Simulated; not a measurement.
# InGaP2: biaxial against axial strain, part 3 of 3

Aim: for InGaP2, map the energy over biaxial and axial strain.

DFT PBEsol, scalar-relativistic, plane waves, PAW.

## Step 18: Variant: chi_scale 0.3

Contents of input.yaml:

```yaml
crystal:
  lattice:
    - [1.8395399488, 1.0620588845, 6.2993939246]
    - [-1.8395399488, 1.0620588845, 6.2993939246]
    - [0.0, -2.1241177694, 6.2993939246]
  atoms:
    - { symbol: In, position: [0.5007126257, 0.5007126257, 0.5007126257] }
    - { symbol: Ga, position: [6.39492e-05, 6.39492e-05, 6.39492e-05] }
    - { symbol: P, position: [0.11936314, 0.11936314, 0.11936314] }
    - { symbol: P, position: [0.629859285, 0.629859285, 0.629859285] }
basis:
  ecutwfc: 420
kpoints:
  mp_grid: { grid: [12, 12, 12] }
hamiltonian:
  xc: pbesol
scf:
  occupations: { method: gaussian, width: 0.05 }
  initial_density: { chi_scale: 0.3 }
output:
  forces: true
  eigenvalues: true
  stress: true
```

Run with:

```bash
$ dft run input.yaml --threads 2 --pin off --max-ram 5120MiB --backend cpu --events-out ev --progress --plain --runs-dir out
```

Log, cut to the lines that bear on the results:

```text
Warning: RAYON_NUM_THREADS=2 ignored (pool sized by the plan → 2); use --threads N
[...]
Pseudopotentials: kind: paw
Pseudopotential: In, paw, valence charge 13, recommended cutoff 420 eV (normal), In.paw
Pseudopotential: Ga, paw, valence charge 13, recommended cutoff 420 eV (normal), Ga.paw
Pseudopotential: P, paw, valence charge 5, recommended cutoff 420 eV (normal), P.paw
Functional definition: PBEsol
[...]
Crystal: 4 atoms, lattice volume = 73.843 Å³
[...]
  atom   1  In    -0.00000000    -0.00000000     1.35440450
  atom   2  Ga     0.00000000    -0.00000000     0.37008057
  atom   3  P      0.00000000     0.00000000    -1.25506822
  atom   4  P      0.00000000     0.00000000    -0.46941814
[...]
--- Stress (GPa, compression-positive) ---
       28.484957       0.000000      -0.000000
        0.000000      28.484957       0.000000
       -0.000000       0.000000      17.399905
  P = ⅓ Tr σ = 24.7899 GPa (247.899 kbar)
--- Band table (eV; the first three rows and the last of 189) ---
[... band rows left out ...]
[...]
```

It took 34 s on 2 threads of Intel Xeon at 2.50GHz (Skylake/Cascade Lake), shared host; peak memory 0.53 GiB.

| run | ending | energy change | pressure (GPa) | gap (eV) | force (eV/Å) | cycles | time |
| --- | --- | --- | --- | --- | --- | --- | --- |
| step 17 | converged | 0 | 24.8 | 0.77 | 1.35 | 7 | 31 s |
| variant | converged | 0.0 meV/atom | 24.8 | 0.77 | 1.35 | 8 | 34 s |

With the changed start the energy agrees within 0.5 meV/atom. Cost: 8 SCF cycles against 7.

## Step 19: At p = -0.080, q = 0.040

Contents of input.yaml:

```yaml
crystal:
  lattice:
    - [1.8395399488, 1.0620588845, 6.8243434183]
    - [-1.8395399488, 1.0620588845, 6.8243434183]
    - [0.0, -2.1241177694, 6.8243434183]
  atoms:
    - { symbol: In, position: [0.5007126257, 0.5007126257, 0.5007126257] }
    - { symbol: Ga, position: [6.39492e-05, 6.39492e-05, 6.39492e-05] }
    - { symbol: P, position: [0.11936314, 0.11936314, 0.11936314] }
    - { symbol: P, position: [0.629859285, 0.629859285, 0.629859285] }
basis:
  ecutwfc: 420
kpoints:
  mp_grid: { grid: [12, 12, 12] }
hamiltonian:
  xc: pbesol
scf:
  occupations: { method: gaussian, width: 0.05 }
output:
  forces: true
  stress: true
  eigenvalues: true
```

Run with:

```bash
$ dft run input.yaml --threads 2 --pin off --max-ram 5120MiB --backend cpu --events-out ev --progress --plain --runs-dir out
```

Log, cut to the lines that bear on the results:

```text
[...]
SCF converged after 7 iterations
Free energy (F): -10748.892184 eV
[...]
E sigma→0 (E₀):  -10748.892184 eV
Fermi energy:    9.359322 eV
[...]
--- Forces (eV/Å), atoms counted from 1 ---
  atom   1  In    -0.00000000    -0.00000000     1.82967954
  atom   2  Ga    -0.00000000    -0.00000000     1.06510038
  atom   3  P      0.00000000     0.00000000    -1.84433111
  atom   4  P      0.00000000     0.00000000    -1.05046130
[...]
--- Stress (GPa, compression-positive) ---
       22.492744       0.000000      -0.000000
        0.000000      22.492744       0.000000
       -0.000000       0.000000      -1.338131
  P = ⅓ Tr σ = 14.5491 GPa (145.491 kbar)
--- Band table (eV; the first three rows and the last of 189) ---
[... band rows left out ...]
[...]
```

It took 33 s on 2 threads of Intel Xeon at 2.50GHz (Skylake/Cascade Lake), shared host; peak memory 0.57 GiB.

## Step 20: Variant: xc lda, dr2_threshold 1.0e-11, lower_state_search standard, ecutwfc left out

input.yaml, as its differences from that of step 19:

```diff
@@ -10,4 +10,2 @@
     - { symbol: P, position: [0.629859285, 0.629859285, 0.629859285] }
-basis:
-  ecutwfc: 420
 kpoints:
@@ -15,8 +13,10 @@
 hamiltonian:
-  xc: pbesol
+  xc: lda
 scf:
   occupations: { method: gaussian, width: 0.05 }
+  convergence: { dr2_threshold: 1.0e-11 }
+  lower_state_search: standard
 output:
   forces: true
+  eigenvalues: true
   stress: true
-  eigenvalues: true
```

Run with:

```bash
$ dft run input.yaml --threads 2 --pin off --max-ram 5120MiB --backend cpu --events-out ev --progress --plain --runs-dir out
```

Log, cut to the lines that bear on the results:

```text
Warning: RAYON_NUM_THREADS=2 ignored (pool sized by the plan → 2); use --threads N
[...]
[... 4 set-up lines as earlier in the session ...]
Functional definition: SPW92
[...]
Crystal: 4 atoms, lattice volume = 79.996 Å³
[...]
  atom   1  In    -0.00000000    -0.00000000     1.68797152
  atom   2  Ga    -0.00000000    -0.00000000     0.99611617
  atom   3  P      0.00000000     0.00000000    -1.71280970
  atom   4  P      0.00000000     0.00000000    -0.97127973
[...]
--- Stress (GPa, compression-positive) ---
       19.762413       0.000000      -0.000000
        0.000000      19.762413       0.000000
       -0.000000       0.000000      -3.623901
  P = ⅓ Tr σ = 11.9670 GPa (119.670 kbar)
--- Band table (eV; the first three rows and the last of 189) ---
[... band rows left out ...]
[...]
```

Run time: 44 s. Hardware: 2 threads of Intel Xeon at 2.50GHz (Skylake/Cascade Lake), shared host; peak memory 0.55 GiB.

| run | ending | energy change | pressure (GPa) | gap (eV) | force (eV/Å) | cycles | time |
| --- | --- | --- | --- | --- | --- | --- | --- |
| step 19 | converged | - | 14.5 | 0.45 | 1.84 | 7 | 33 s |
| variant | converged | not comparable | 12.0 | 0.37 | 1.71 | 11 | 44 s |

After a change of functional the difference of the totals has no physical meaning; the pressure goes from 14.5 to 12.0 GPa, the gap on the mesh goes from 0.45 to 0.37 eV and the largest force goes from 1.84 to 1.71 eV/Å. The search for lower states changed too.

## Step 21: Point p = -0.040, q = -0.080

input.yaml, as its differences from that of step 19:

```diff
@@ -2,5 +2,5 @@
   lattice:
-    - [1.8395399488, 1.0620588845, 6.8243434183]
-    - [-1.8395399488, 1.0620588845, 6.8243434183]
-    - [0.0, -2.1241177694, 6.8243434183]
+    - [1.9195199466, 1.1082353578, 6.0369191778]
+    - [-1.9195199466, 1.1082353578, 6.0369191778]
+    - [0.0, -2.2164707159, 6.0369191777]
   atoms:
```

Run with:

```bash
$ dft run input.yaml --threads 2 --pin off --max-ram 5120MiB --backend cpu --events-out ev --progress --plain --runs-dir out
```

Log, cut to the lines that bear on the results:

```text
Warning: RAYON_NUM_THREADS=2 ignored (pool sized by the plan → 2); use --threads N
[...]
[... 5 set-up lines as earlier in the session ...]
[...]
Crystal: 4 atoms, lattice volume = 77.053 Å³
[...]
  atom   1  In     0.00000000     0.00000000    -0.58904247
  atom   2  Ga     0.00000000     0.00000000    -1.14951230
  atom   3  P     -0.00000000    -0.00000000     0.74350787
  atom   4  P     -0.00000000    -0.00000000     0.99504570
[...]
--- Stress (GPa, compression-positive) ---
       14.111763       0.000000      -0.000000
        0.000000      14.111763      -0.000000
       -0.000000      -0.000000      26.559713
  P = ⅓ Tr σ = 18.2611 GPa (182.611 kbar)
--- Band table (eV; the first three rows and the last of 189) ---
[... band rows left out ...]
[...]
```

Run time: 31 s. Hardware: 2 threads of Intel Xeon at 2.50GHz (Skylake/Cascade Lake), shared host; peak memory 0.56 GiB.

## Step 22: At p = -0.040, q = 0.000

input.yaml, as its differences from that of step 21:

```diff
@@ -2,5 +2,5 @@
   lattice:
-    - [1.9195199466, 1.1082353578, 6.0369191778]
-    - [-1.9195199466, 1.1082353578, 6.0369191778]
-    - [0.0, -2.2164707159, 6.0369191777]
+    - [1.9195199466, 1.1082353578, 6.5618686715]
+    - [-1.9195199466, 1.1082353578, 6.5618686715]
+    - [0.0, -2.2164707159, 6.5618686714]
   atoms:
```

Run with:

```bash
$ dft run input.yaml --threads 2 --pin off --max-ram 5120MiB --backend cpu --events-out ev --progress --plain --runs-dir out
```

Log, cut to the lines that bear on the results:

```text
[...]
SCF converged after 7 iterations
Free energy (F): -10749.576345 eV
[...]
E sigma→0 (E₀):  -10749.576345 eV
Fermi energy:    8.754504 eV
[...]
--- Forces (eV/Å), atoms counted from 1 ---
  atom   1  In     0.00000000    -0.00000000     0.67529581
  atom   2  Ga     0.00000000    -0.00000000     0.31471687
  atom   3  P     -0.00000000     0.00000000    -0.65555921
  atom   4  P     -0.00000000     0.00000000    -0.33447916
[...]
--- Stress (GPa, compression-positive) ---
        9.961471       0.000000       0.000000
        0.000000       9.961471       0.000000
        0.000000       0.000000       2.419144
  P = ⅓ Tr σ = 7.4474 GPa (74.474 kbar)
--- Band table (eV; the first three rows and the last of 189) ---
[... band rows left out ...]
[...]
```

It took 32 s on 2 threads of Intel Xeon at 2.50GHz (Skylake/Cascade Lake), shared host; peak memory 0.58 GiB.

## Step 23: Point p = -0.040, q = 0.080

input.yaml, as its differences from that of step 22:

```diff
@@ -2,5 +2,5 @@
   lattice:
-    - [1.9195199466, 1.1082353578, 6.5618686715]
-    - [-1.9195199466, 1.1082353578, 6.5618686715]
-    - [0.0, -2.2164707159, 6.5618686714]
+    - [1.9195199466, 1.1082353578, 7.0868181652]
+    - [-1.9195199466, 1.1082353578, 7.0868181652]
+    - [0.0, -2.2164707159, 7.0868181651]
   atoms:
```

Run with:

```bash
$ dft run input.yaml --threads 2 --pin off --max-ram 5120MiB --backend cpu --events-out ev --progress --plain --runs-dir out
```

Log, cut to the lines that bear on the results:

```text
[...]
SCF converged after 7 iterations
Free energy (F): -10749.411108 eV
[...]
E sigma→0 (E₀):  -10749.411106 eV
Entropy (-TS):   -0.000003 eV (-0.001 meV/atom)
Fermi energy:    7.466112 eV
[...]
--- Forces (eV/Å), atoms counted from 1 ---
  atom   1  In     0.00000000    -0.00000000     0.80316712
  atom   2  Ga     0.00000000    -0.00000000     0.60131439
  atom   3  P      0.00000000     0.00000000    -0.86004459
  atom   4  P      0.00000000     0.00000000    -0.54449696
[...]
--- Stress (GPa, compression-positive) ---
        6.914172       0.000000      -0.000000
        0.000000       6.914172       0.000000
       -0.000000       0.000000      -8.793772
  P = ⅓ Tr σ = 1.6782 GPa (16.782 kbar)
--- Band table (eV; the first three rows and the last of 189) ---
[... band rows left out ...]
[...]
```

It took 35 s on 2 threads of Intel Xeon at 2.50GHz (Skylake/Cascade Lake), shared host; peak memory 0.6 GiB.

## Step 24: Variant: dispersion d4, occupations.method fermi_dirac, occupations.width 0.3

input.yaml, as its differences from that of step 23:

```diff
@@ -16,7 +16,8 @@
   xc: pbesol
+  dispersion: d4
 scf:
-  occupations: { method: gaussian, width: 0.05 }
+  occupations: { method: fermi_dirac, width: 0.3 }
 output:
   forces: true
+  eigenvalues: true
   stress: true
-  eigenvalues: true
```

Run with:

```bash
$ dft run input.yaml --threads 2 --pin off --max-ram 5120MiB --backend cpu --events-out ev --progress --plain --runs-dir out
```

Log, cut to the lines that bear on the results:

```text
Warning: RAYON_NUM_THREADS=2 ignored (pool sized by the plan → 2); use --threads N
[...]
band count auto-derived: 24 (N_el = 36.0; filled up to band 18; 22 by the electrons, moments and atoms)
[...]
[... 3 set-up lines as earlier in the session ...]
[...]
  atom   1  In     0.00000000    -0.00000000     0.90332407
  atom   2  Ga     0.00000000    -0.00000000     0.57254175
  atom   3  P      0.00000000     0.00000000    -0.93721689
  atom   4  P      0.00000000     0.00000000    -0.53863753
[...]
--- Stress (GPa, compression-positive) ---
        5.322095       0.000000      -0.000000
        0.000000       5.322095       0.000000
       -0.000000       0.000000      -9.593364
  P = ⅓ Tr σ = 0.3503 GPa (3.503 kbar)
--- Band table (eV; the first three rows and the last of 189) ---
[... band rows left out ...]
[...]
```

It took 43 s on 2 threads of Intel Xeon at 2.50GHz (Skylake/Cascade Lake), shared host; peak memory 0.62 GiB.

| run | ending | energy change | pressure (GPa) | gap (eV) | force (eV/Å) | cycles | time |
| --- | --- | --- | --- | --- | --- | --- | --- |
| step 23 | converged | 0 | 1.7 | 0.17 | 0.86 | 7 | 35 s |
| variant | converged | -209.7 meV/atom (σ→0) (offset of the dispersion model) | 0.4 | 0.00 | 0.94 | 9 | 43 s |

Cost: 9 SCF cycles against 7.

## Step 25: The scan collected

Energy above the undisturbed cell in meV/atom; points alike by symmetry are filled in, and a dash was not computed:

| p \ q | -0.080 | -0.040 | 0.000 | 0.040 | 0.080 |
| --- | --- | --- | --- | --- | --- |
| -0.080 | 407.3 | 287.8 | 232.6 | 221.9 | 241.3 |
| -0.040 | 187.2 | – | 50.8 | – | 92.1 |
| 0.000 | 107.8 | – | 0.0 | – | 64.2 |
| 0.040 | – | – | – | – | – |
| 0.080 | 208.1 | – | 138.4 | – | 229.6 |

Pressure in GPa:

| p \ q | -0.080 | -0.040 | 0.000 | 0.040 | 0.080 |
| --- | --- | --- | --- | --- | --- |
| -0.080 | 32.5 | 24.8 | 19.0 | 14.5 | 11.2 |
| -0.040 | 18.3 | – | 7.4 | – | 1.7 |
| 0.000 | 8.8 | – | 0.0 | – | -4.3 |
| 0.040 | – | – | – | – | – |
| 0.080 | -1.3 | – | -7.4 | – | -10.0 |

Gap on the mesh in eV:

```
 p \ q  -0.080  -0.040  0.000  0.040  0.080
-0.080    0.81    0.77   0.65   0.45   0.00
-0.040    1.04       –   1.06      –   0.17
 0.000    0.86       –   0.66      –   0.06
 0.040       –       –      –      –      –
 0.080    0.32       –   0.13      –   0.00
```

Where the gap reads zero, the mesh chosen for the insulator is on the coarse side.

## Step 26: Summary of results

What follows sums up all 3 parts.

| quantity | value |
| --- | --- |
| highest point | 407.3 meV/atom at (p, q) = (-0.080, -0.080) |
| lowest point away from the origin | 50.8 meV/atom at (-0.040, 0.000) |
| step 3, run with dispersion d4 (against step 2) | -215.4 meV/atom; the pressure goes from 0.0 to -1.4 GPa |
| step 6, run with mp_grid.grid [1, 1, 1] (against step 5) | converged, 9 SCF cycles; not a sound result |
| step 12, run with dispersion d3bj (against step 11) | -268.1 meV/atom; the pressure goes from -4.3 to -6.1 GPa |
| step 15, run with dr2_threshold 1.0e-09 (against step 14) | 0.0 meV/atom |
| step 18, run with chi_scale 0.3 (against step 17) | 0.0 meV/atom |
| step 20, run with xc lda, dr2_threshold 1.0e-11, lower_state_search standard, ecutwfc left out (against step 19) | converged; the pressure goes from 14.5 to 12.0 GPa; the gap on the mesh goes from 0.45 to 0.37 eV |

**Reading.** The undisturbed cell is the lowest computed point. At |p| = |q| = 0.080, points where p and q have the same sign cost 318.4 meV/atom on average, those of opposite sign 224.7: stretching in the plane is cheaper with a contraction along z. The gap on the mesh runs from 0.00 to 1.06 eV over the map.

Counted by bands, a gap of 0.21 eV stays open on the mesh in one run that reads as metallic: the smearing reaches across it.
